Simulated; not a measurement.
# Ge: field gradients as cell or settings change, part 3 of 4

Aim: follow the field gradients at the nuclei of Ge through further changes. The cell is a COD entry. Its positions were relaxed in an earlier run. Planned: ions relaxed at fixed cell; a check of method with width with n_extra_bands with symmetry; functional r2SCAN at the relaxed positions; z stretched by -3 %, ions relaxed.

DFT, PBE, plane-wave PAW, default files, scalar-relativistic, frozen cores, as far as a step names no other.

### Step 4. Functional r2SCAN at the relaxed positions

Contents of input.yaml:

```yaml
crystal:
  lattice:
    - [5.93, 0.0, 0.0]
    - [0.0, 5.93, 0.0]
    - [0.0, 0.0, 6.98]
  atoms:
    - { symbol: Ge, position: [0.0898950494, 0.0898950494, 0.0] }
    - { symbol: Ge, position: [0.4101049506, 0.5898950494, 0.75] }
    - { symbol: Ge, position: [0.9101049506, 0.9101049506, 0.5] }
    - { symbol: Ge, position: [0.5898950494, 0.4101049506, 0.25] }
    - { symbol: Ge, position: [0.1723421967, 0.3691194156, 0.2595022721] }
    - { symbol: Ge, position: [0.1308805844, 0.6723421967, 0.0095022721] }
    - { symbol: Ge, position: [0.8276578033, 0.6308805844, 0.7595022721] }
    - { symbol: Ge, position: [0.8691194156, 0.3276578033, 0.5095022721] }
    - { symbol: Ge, position: [0.6723421967, 0.1308805844, -0.0095022721] }
    - { symbol: Ge, position: [0.6308805844, 0.8276578033, 0.2404977279] }
    - { symbol: Ge, position: [0.3276578033, 0.8691194156, 0.4904977279] }
    - { symbol: Ge, position: [0.3691194156, 0.1723421967, 0.7404977279] }
kpoints:
  mp_grid: { grid: [8, 8, 7] }
scf:
  occupations: { method: fermi_dirac, width: 0.02 }
hamiltonian:
  xc: r2scan
  pseudopotentials: { kind: paw, frozen_core: stored }
output:
  forces: true
  stress: true
  populations: true
  efg: { quadrupole_moments_barn: { Ge: -0.196 } }
```

On the command line:

```sh
dft run input.yaml --threads 4 --pin off --max-ram 8192MiB --backend cpu --events-out ev --progress --plain --runs-dir out
```

Standard output:

```text
Warning: RAYON_NUM_THREADS=4 ignored (pool sized by the plan → 4); use --threads N
Engine: dft, x86_64-unknown-linux-gnu
Pseudopotentials: kind: paw
Pseudopotential: Ge, paw, valence charge 14, recommended cutoff 500 eV (meta_gga), Ge.paw
Functional definition: r2SCAN
  parameter k0 = 0.174
  parameter k1 = 0.065
  parameter a1 = 4.9479
  exchange = r2scan_x(k0 = k0, k1 = k1, a1 = a1)
  correlation = r2scan_c
Crystal: 12 atoms, lattice volume = 245.451 Å³
Basis set: ecut = 500 eV, 6229 PW (Γ), exchange–correlation on 180×180×216 points (64 copies of the dense FFT grid, shifted against one another)
Bands: 101, of which v1, the nominal top of the filled ones, is band 84 counted from 1 (83 counted from 0)
Symmetry: 8 space group operations
Space group: P43212 (ITA 96), of the structure as read, at distance tolerance 6.3e-5 Å
k-points: 60 of 448 (time reversal used)
Non-local potential: Ge, projectors of the file, l = 0: 2, l = 1: 2, l = 2: 3, l = 3: 1
PAW form: soft (Blöchl's): semilocal exchange-correlation on the pseudo side does not see the compensation charge
PAW frozen core: Ge, as the file was generated: the input asks for it (`frozen_core: stored`)
PAW one-centre angular grid: Ge, 590 points (default); XC on 160 Gauss nodes
Initial density: superposition of atomic densities (neutral atoms: chi_scale 0, normalization atom), corrected by the library's trained network
Initial wavefunctions: pseudopotential atomic-orbital guess
Functional: x = r2scan, c = r2scan; τ floored in thin density (d = 2e-4 eV/Å³)
SCF iter   1: F=—  HF=-51632.587796 eV  |F-HF|=—  |Δ(HF+E_count)|=         —  Δρ=8.68e-3  dr2=8.12e-2  dr2_τ=2.10e-2  ethr=1.77e-3  ⟨swp⟩=6.1  Hψ=21649  notcnv=0  defer=25
preconditioner: auto → Resta (q_TF=auto, 2.561 Å⁻¹)  ε∞=2.7  [insulator: Δε(μ)=0.806 eV  Ē_g=23.362 eV  σ=0.020 eV  W_gap=1.00  n_scr=80 (ndim 8)  ℏωp=30.7 eV  f_vac=0.000  D(μ)=0.00/eV (n_scr^D=0)  ε∞_Penn≈2.7]
SCF iter   2: F=—  HF=-51632.653168 eV  |F-HF|=—  |Δ(HF+E_count)|=   6.54e-2  Δρ=2.82e-3  dr2=1.29e-2  dr2_τ=2.59e-4  ethr=4.83e-5  ⟨swp⟩=2.0  Hψ=12412  notcnv=0  defer=668
SCF iter   3: F=—  HF=-51632.656221 eV  |F-HF|=—  |Δ(HF+E_count)|=   3.05e-3  Δρ=1.90e-3  dr2=5.86e-3  dr2_τ=5.22e-5  ethr=7.70e-6  ⟨swp⟩=2.0  Hψ=10299  notcnv=0  defer=668
SCF iter   4: F=—  HF=-51632.657943 eV  |F-HF|=—  |Δ(HF+E_count)|=   1.72e-3  Δρ=4.11e-4  dr2=3.22e-4  dr2_τ=3.30e-6  ethr=3.49e-6  ⟨swp⟩=2.0  Hψ=6588  notcnv=0  defer=668
SCF iter   5: F=—  HF=-51632.658045 eV  |F-HF|=—  |Δ(HF+E_count)|=   1.02e-4  Δρ=5.81e-5  dr2=6.10e-6  dr2_τ=8.06e-8  ethr=1.91e-7  ⟨swp⟩=2.0  Hψ=6832  notcnv=0  defer=668
SCF iter   6: F=—  HF=-51632.658067 eV  |F-HF|=—  |Δ(HF+E_count)|=   2.15e-5  Δρ=1.20e-5  dr2=2.97e-7  dr2_τ=3.80e-9  ethr=3.63e-9  ⟨swp⟩=2.0  Hψ=10432  notcnv=0  defer=668
SCF iter   7: F=-51632.658067 eV  HF=-51632.658067 eV  |F-HF|=2.02e-8  |Δ(HF+E_count)|=   1.13e-7  Δρ=3.47e-6  dr2=2.01e-8  dr2_τ=3.20e-10  ethr=5.95e-11  ⟨swp⟩=9.2  Hψ=25587  notcnv=0
SCF 1 converged in 7 iterations: F = -51632.658067 eV  dr2 = 2.01e-8
SCF converged after 7 iterations
Free energy (F): -51632.658067 eV
Harris-Foulkes:  -51632.658067 eV  (|F-HF|=2.02e-8)
Internal energy: -51632.658067 eV  (E = F + TS)
E sigma→0 (E₀):  -51632.658067 eV
Fermi energy:    9.504511 eV
--- Per-component energies (eV) ---
  E_band       = -1691.547673
  E_kinetic    = 1329.730054
  E_local      = -27715.206321  (includes V_loc(G=0)·N_el)
  E_nonlocal   = 5017.008927
  E_hartree    = 12165.207560
  E_xc         = -829.329055
  E_vxc        = -814.319211  (∫ρ·V_xc dr)
  E_paw        = -24398.030832  (= ΣΔE_a)
  E_vpaw       = -3884.545274  (= ΣTr[D̂ρ^β])
  E_aug_tail   = 0.000189  (compensation charges beyond the density's cutoff)
  E_vtau       = 45.371734  (kinetic-family band-sum trace: ∫τ·v_τ [+ j·A + Jᵃ·Aᵃ] dr)
  E_ewald      = -17202.038588
  E_smearing   = -0.000000  (= −TS)
  E_closure    = 0.000000  (closes the sum)
  Σ components = -51632.658067   (vs F -51632.658067, Δ=0.00e0)
--- Forces (eV/Å), atoms counted from 1 ---
  atom   1  Ge    -0.02051194    -0.02051194    -0.00000000
  atom   2  Ge     0.02051194    -0.02051194     0.00000000
  atom   3  Ge     0.02051194     0.02051194     0.00000000
  atom   4  Ge    -0.02051194     0.02051194     0.00000000
  atom   5  Ge     0.03212841     0.01149384    -0.23943347
  atom   6  Ge    -0.01149384     0.03212841    -0.23943347
  atom   7  Ge    -0.03212841    -0.01149384    -0.23943347
  atom   8  Ge     0.01149384    -0.03212841    -0.23943347
  atom   9  Ge     0.03212841    -0.01149384     0.23943347
  atom  10  Ge    -0.01149384    -0.03212841     0.23943347
  atom  11  Ge    -0.03212841     0.01149384     0.23943347
  atom  12  Ge     0.01149384     0.03212841     0.23943347
  max |Σ_I F_I| component: 1.25e-16 eV/Å
--- Stress (GPa, compression-positive) ---
        0.601378       0.000000       0.000000
        0.000000       0.601378      -0.000000
        0.000000      -0.000000      -0.210299
  P = ⅓ Tr σ = 0.3308 GPa (3.308 kbar)
--- PAW observables at the nuclei: V_zz in 10²¹ V/m², potentials from the cell's mean, atoms counted from 1 ---
  atom   1  Ge V_zz =    +4.308759   η = 0.7935   by run symmetry: allowed   C_q = -20.4203 MHz
            electrostatic potential = -4323.610253 V   contact ρ = none
  atom   2  Ge V_zz =    +4.308759   η = 0.7935   by run symmetry: allowed   C_q = -20.4203 MHz
            electrostatic potential = -4323.610253 V   contact ρ = none
  atom   3  Ge V_zz =    +4.308759   η = 0.7935   by run symmetry: allowed   C_q = -20.4203 MHz
            electrostatic potential = -4323.610253 V   contact ρ = none
  atom   4  Ge V_zz =    +4.308759   η = 0.7935   by run symmetry: allowed   C_q = -20.4203 MHz
            electrostatic potential = -4323.610253 V   contact ρ = none
  atom   5  Ge V_zz =    +5.915848   η = 0.8217   by run symmetry: allowed   C_q = -28.0367 MHz
            electrostatic potential = -4323.572755 V   contact ρ = none
  atom   6  Ge V_zz =    +5.915848   η = 0.8217   by run symmetry: allowed   C_q = -28.0367 MHz
            electrostatic potential = -4323.572755 V   contact ρ = none
  atom   7  Ge V_zz =    +5.915848   η = 0.8217   by run symmetry: allowed   C_q = -28.0367 MHz
            electrostatic potential = -4323.572755 V   contact ρ = none
  atom   8  Ge V_zz =    +5.915848   η = 0.8217   by run symmetry: allowed   C_q = -28.0367 MHz
            electrostatic potential = -4323.572755 V   contact ρ = none
  atom   9  Ge V_zz =    +5.915848   η = 0.8217   by run symmetry: allowed   C_q = -28.0367 MHz
            electrostatic potential = -4323.572755 V   contact ρ = none
  atom  10  Ge V_zz =    +5.915848   η = 0.8217   by run symmetry: allowed   C_q = -28.0367 MHz
            electrostatic potential = -4323.572755 V   contact ρ = none
  atom  11  Ge V_zz =    +5.915848   η = 0.8217   by run symmetry: allowed   C_q = -28.0367 MHz
            electrostatic potential = -4323.572755 V   contact ρ = none
  atom  12  Ge V_zz =    +5.915848   η = 0.8217   by run symmetry: allowed   C_q = -28.0367 MHz
            electrostatic potential = -4323.572755 V   contact ρ = none
--- Band table (eV; the first three rows and the last of 60) ---
  k-point 0: bands = ["-15.8677", "-15.8402", "-15.8402", "-15.8236", "-15.8230", "-15.8230", "-15.8155", "-15.8010", "-15.7998", "-15.7998", "-15.7979", "-15.7923", "-15.7913", "-15.7618", "-15.7505", "-15.7485", "-15.7485", "-15.7250", "-15.7202", "-15.7202", "-15.7161", "-15.7161", "-15.7106", "-15.7103", "-15.6860", "-15.6844", "-15.6827", "-15.6827", "-15.6776", "-15.6588", "-15.6588", "-15.6479", "-15.6463", "-15.6343", "-15.6343", "-15.6200", "-15.6198", "-15.6198", "-15.6185", "-15.6155", "-15.6126", "-15.5868", "-15.5868", "-15.5846", "-15.5663", "-15.5663", "-15.5560", "-15.5560", "-15.5493", "-15.5422", "-15.5397", "-15.5240", "-15.5173", "-15.5173", "-15.5129", "-15.5127", "-15.5056", "-15.4753", "-15.4753", "-15.4604", "-3.8981", "-1.2993", "-1.2993", "-0.4094", "0.1539", "0.1539", "0.2863", "2.6032", "3.1363", "3.1363", "3.2706", "3.6682", "5.0901", "5.3768", "5.3768", "5.6021", "5.9293", "6.1864", "6.1864", "7.3022", "8.0153", "8.0739", "8.0739", "8.8466", "10.8277", "11.1241", "11.1241", "12.0045", "12.6558", "13.0009", "13.1600", "13.6805", "13.6805", "13.6958", "14.2880", "14.2880", "15.5827", "15.7216", "16.0033", "16.0033", "16.2560"]
  k-point 1: bands = ["-15.8677", "-15.8486", "-15.8320", "-15.8231", "-15.8226", "-15.8223", "-15.8157", "-15.8033", "-15.8010", "-15.8003", "-15.7993", "-15.7971", "-15.7812", "-15.7596", "-15.7494", "-15.7484", "-15.7467", "-15.7260", "-15.7248", "-15.7217", "-15.7134", "-15.7130", "-15.7120", "-15.7109", "-15.6898", "-15.6892", "-15.6813", "-15.6811", "-15.6741", "-15.6641", "-15.6545", "-15.6525", "-15.6455", "-15.6350", "-15.6295", "-15.6246", "-15.6220", "-15.6198", "-15.6161", "-15.6158", "-15.6078", "-15.5894", "-15.5845", "-15.5835", "-15.5712", "-15.5601", "-15.5575", "-15.5534", "-15.5506", "-15.5435", "-15.5415", "-15.5256", "-15.5184", "-15.5174", "-15.5150", "-15.5058", "-15.5055", "-15.4788", "-15.4720", "-15.4610", "-3.8396", "-1.9121", "-0.7147", "-0.3963", "-0.0537", "0.3100", "0.4852", "2.3327", "2.8151", "3.3571", "3.4158", "3.6223", "4.8139", "4.9384", "5.8127", "5.9279", "6.2096", "6.2192", "6.4960", "7.1607", "7.7928", "7.9965", "8.2001", "8.5195", "11.1122", "11.2295", "11.4064", "12.1732", "12.3380", "12.5048", "12.6180", "12.8856", "13.4942", "13.6419", "15.1243", "15.1612", "15.1713", "15.6520", "15.8987", "16.3851", "16.4202"]
  k-point 2: bands = ["-15.8673", "-15.8562", "-15.8254", "-15.8218", "-15.8211", "-15.8204", "-15.8165", "-15.8068", "-15.8057", "-15.8021", "-15.8007", "-15.7969", "-15.7686", "-15.7547", "-15.7468", "-15.7461", "-15.7442", "-15.7314", "-15.7299", "-15.7245", "-15.7164", "-15.7105", "-15.7100", "-15.7089", "-15.6951", "-15.6930", "-15.6851", "-15.6775", "-15.6691", "-15.6661", "-15.6621", "-15.6509", "-15.6456", "-15.6373", "-15.6284", "-15.6258", "-15.6228", "-15.6189", "-15.6168", "-15.6138", "-15.6010", "-15.5913", "-15.5843", "-15.5825", "-15.5702", "-15.5579", "-15.5564", "-15.5539", "-15.5484", "-15.5471", "-15.5457", "-15.5309", "-15.5184", "-15.5178", "-15.5120", "-15.5057", "-15.4988", "-15.4828", "-15.4691", "-15.4624", "-3.6650", "-2.4853", "-0.3610", "-0.2262", "-0.1769", "0.3579", "0.9083", "1.8729", "2.6015", "3.3194", "3.5262", "3.5382", "4.5117", "4.7407", "5.9723", "6.2753", "6.7096", "6.8620", "6.8872", "6.9300", "7.5285", "8.0210", "8.0371", "8.2365", "10.9860", "11.2035", "11.6338", "11.6901", "11.8252", "11.9617", "12.3286", "12.8503", "13.5851", "14.3364", "14.8084", "15.2128", "15.3274", "15.6980", "15.8560", "15.8697", "15.9048"]
  k-point 59: bands = ["-15.8478", "-15.8478", "-15.8452", "-15.8452", "-15.8155", "-15.8155", "-15.8123", "-15.8123", "-15.7799", "-15.7799", "-15.7790", "-15.7790", "-15.7590", "-15.7590", "-15.7588", "-15.7588", "-15.7301", "-15.7301", "-15.7266", "-15.7266", "-15.7129", "-15.7129", "-15.7110", "-15.7110", "-15.6954", "-15.6954", "-15.6907", "-15.6907", "-15.6602", "-15.6602", "-15.6584", "-15.6584", "-15.6317", "-15.6317", "-15.6291", "-15.6291", "-15.6098", "-15.6098", "-15.6015", "-15.6015", "-15.5900", "-15.5900", "-15.5899", "-15.5899", "-15.5720", "-15.5720", "-15.5708", "-15.5708", "-15.5441", "-15.5441", "-15.5419", "-15.5419", "-15.5244", "-15.5244", "-15.5200", "-15.5200", "-15.4915", "-15.4915", "-15.4902", "-15.4902", "-1.6733", "-1.6733", "-1.6076", "-1.6076", "-0.6110", "-0.6110", "-0.4575", "-0.4575", "4.1357", "4.1357", "4.6622", "4.6622", "6.1539", "6.1539", "6.6321", "6.6321", "7.6380", "7.6380", "7.7192", "7.7192", "8.0068", "8.0068", "8.1523", "8.1523", "10.5842", "10.5842", "10.6225", "10.6225", "11.2489", "11.2489", "11.4539", "11.4539", "13.3598", "13.3598", "13.4036", "13.4036", "14.7285", "14.7285", "14.8224", "14.8224", "15.9009"]
--- Löwdin populations: 12 sites ---
  site symbol       q [e]
     0     Ge     13.9607
     1     Ge     13.9607
     2     Ge     13.9607
     3     Ge     13.9607
     4     Ge     13.9871
     5     Ge     13.9871
     6     Ge     13.9871
     7     Ge     13.9871
     8     Ge     13.9871
     9     Ge     13.9871
    10     Ge     13.9871
    11     Ge     13.9871
  spilling = 0.001550 (of n_electrons = 168.000000)
```

It took 52 s on 4 threads of Intel Xeon Platinum 8488C (Sapphire Rapids), shared host; peak memory 2.2 GiB.

State: gap on the mesh 0.84 eV, largest force 0.242 eV/Å, pressure 0.3 GPa.

Beside the values of step 2 (V_zz in 10²¹ V/m²):

```tsv
site	atoms	V_zz, PBE, rigid cores	V_zz, r2SCAN, rigid cores	η, PBE, rigid cores	η, r2SCAN, rigid cores
Ge1	1, 2, 3, …	4.28	4.31	0.77	0.79
Ge5	5, 6, 7, …	5.62	5.92	0.84	0.82
```

The sizes of the gradients above 0.15 moved by 5 % at Ge5 (5.62 to 5.92). The cutoff follows the datasets, from 420 to 500 eV. With rigid cores the core electrons don't respond to the crystal's field.

(Continued in part 4 of 4.)
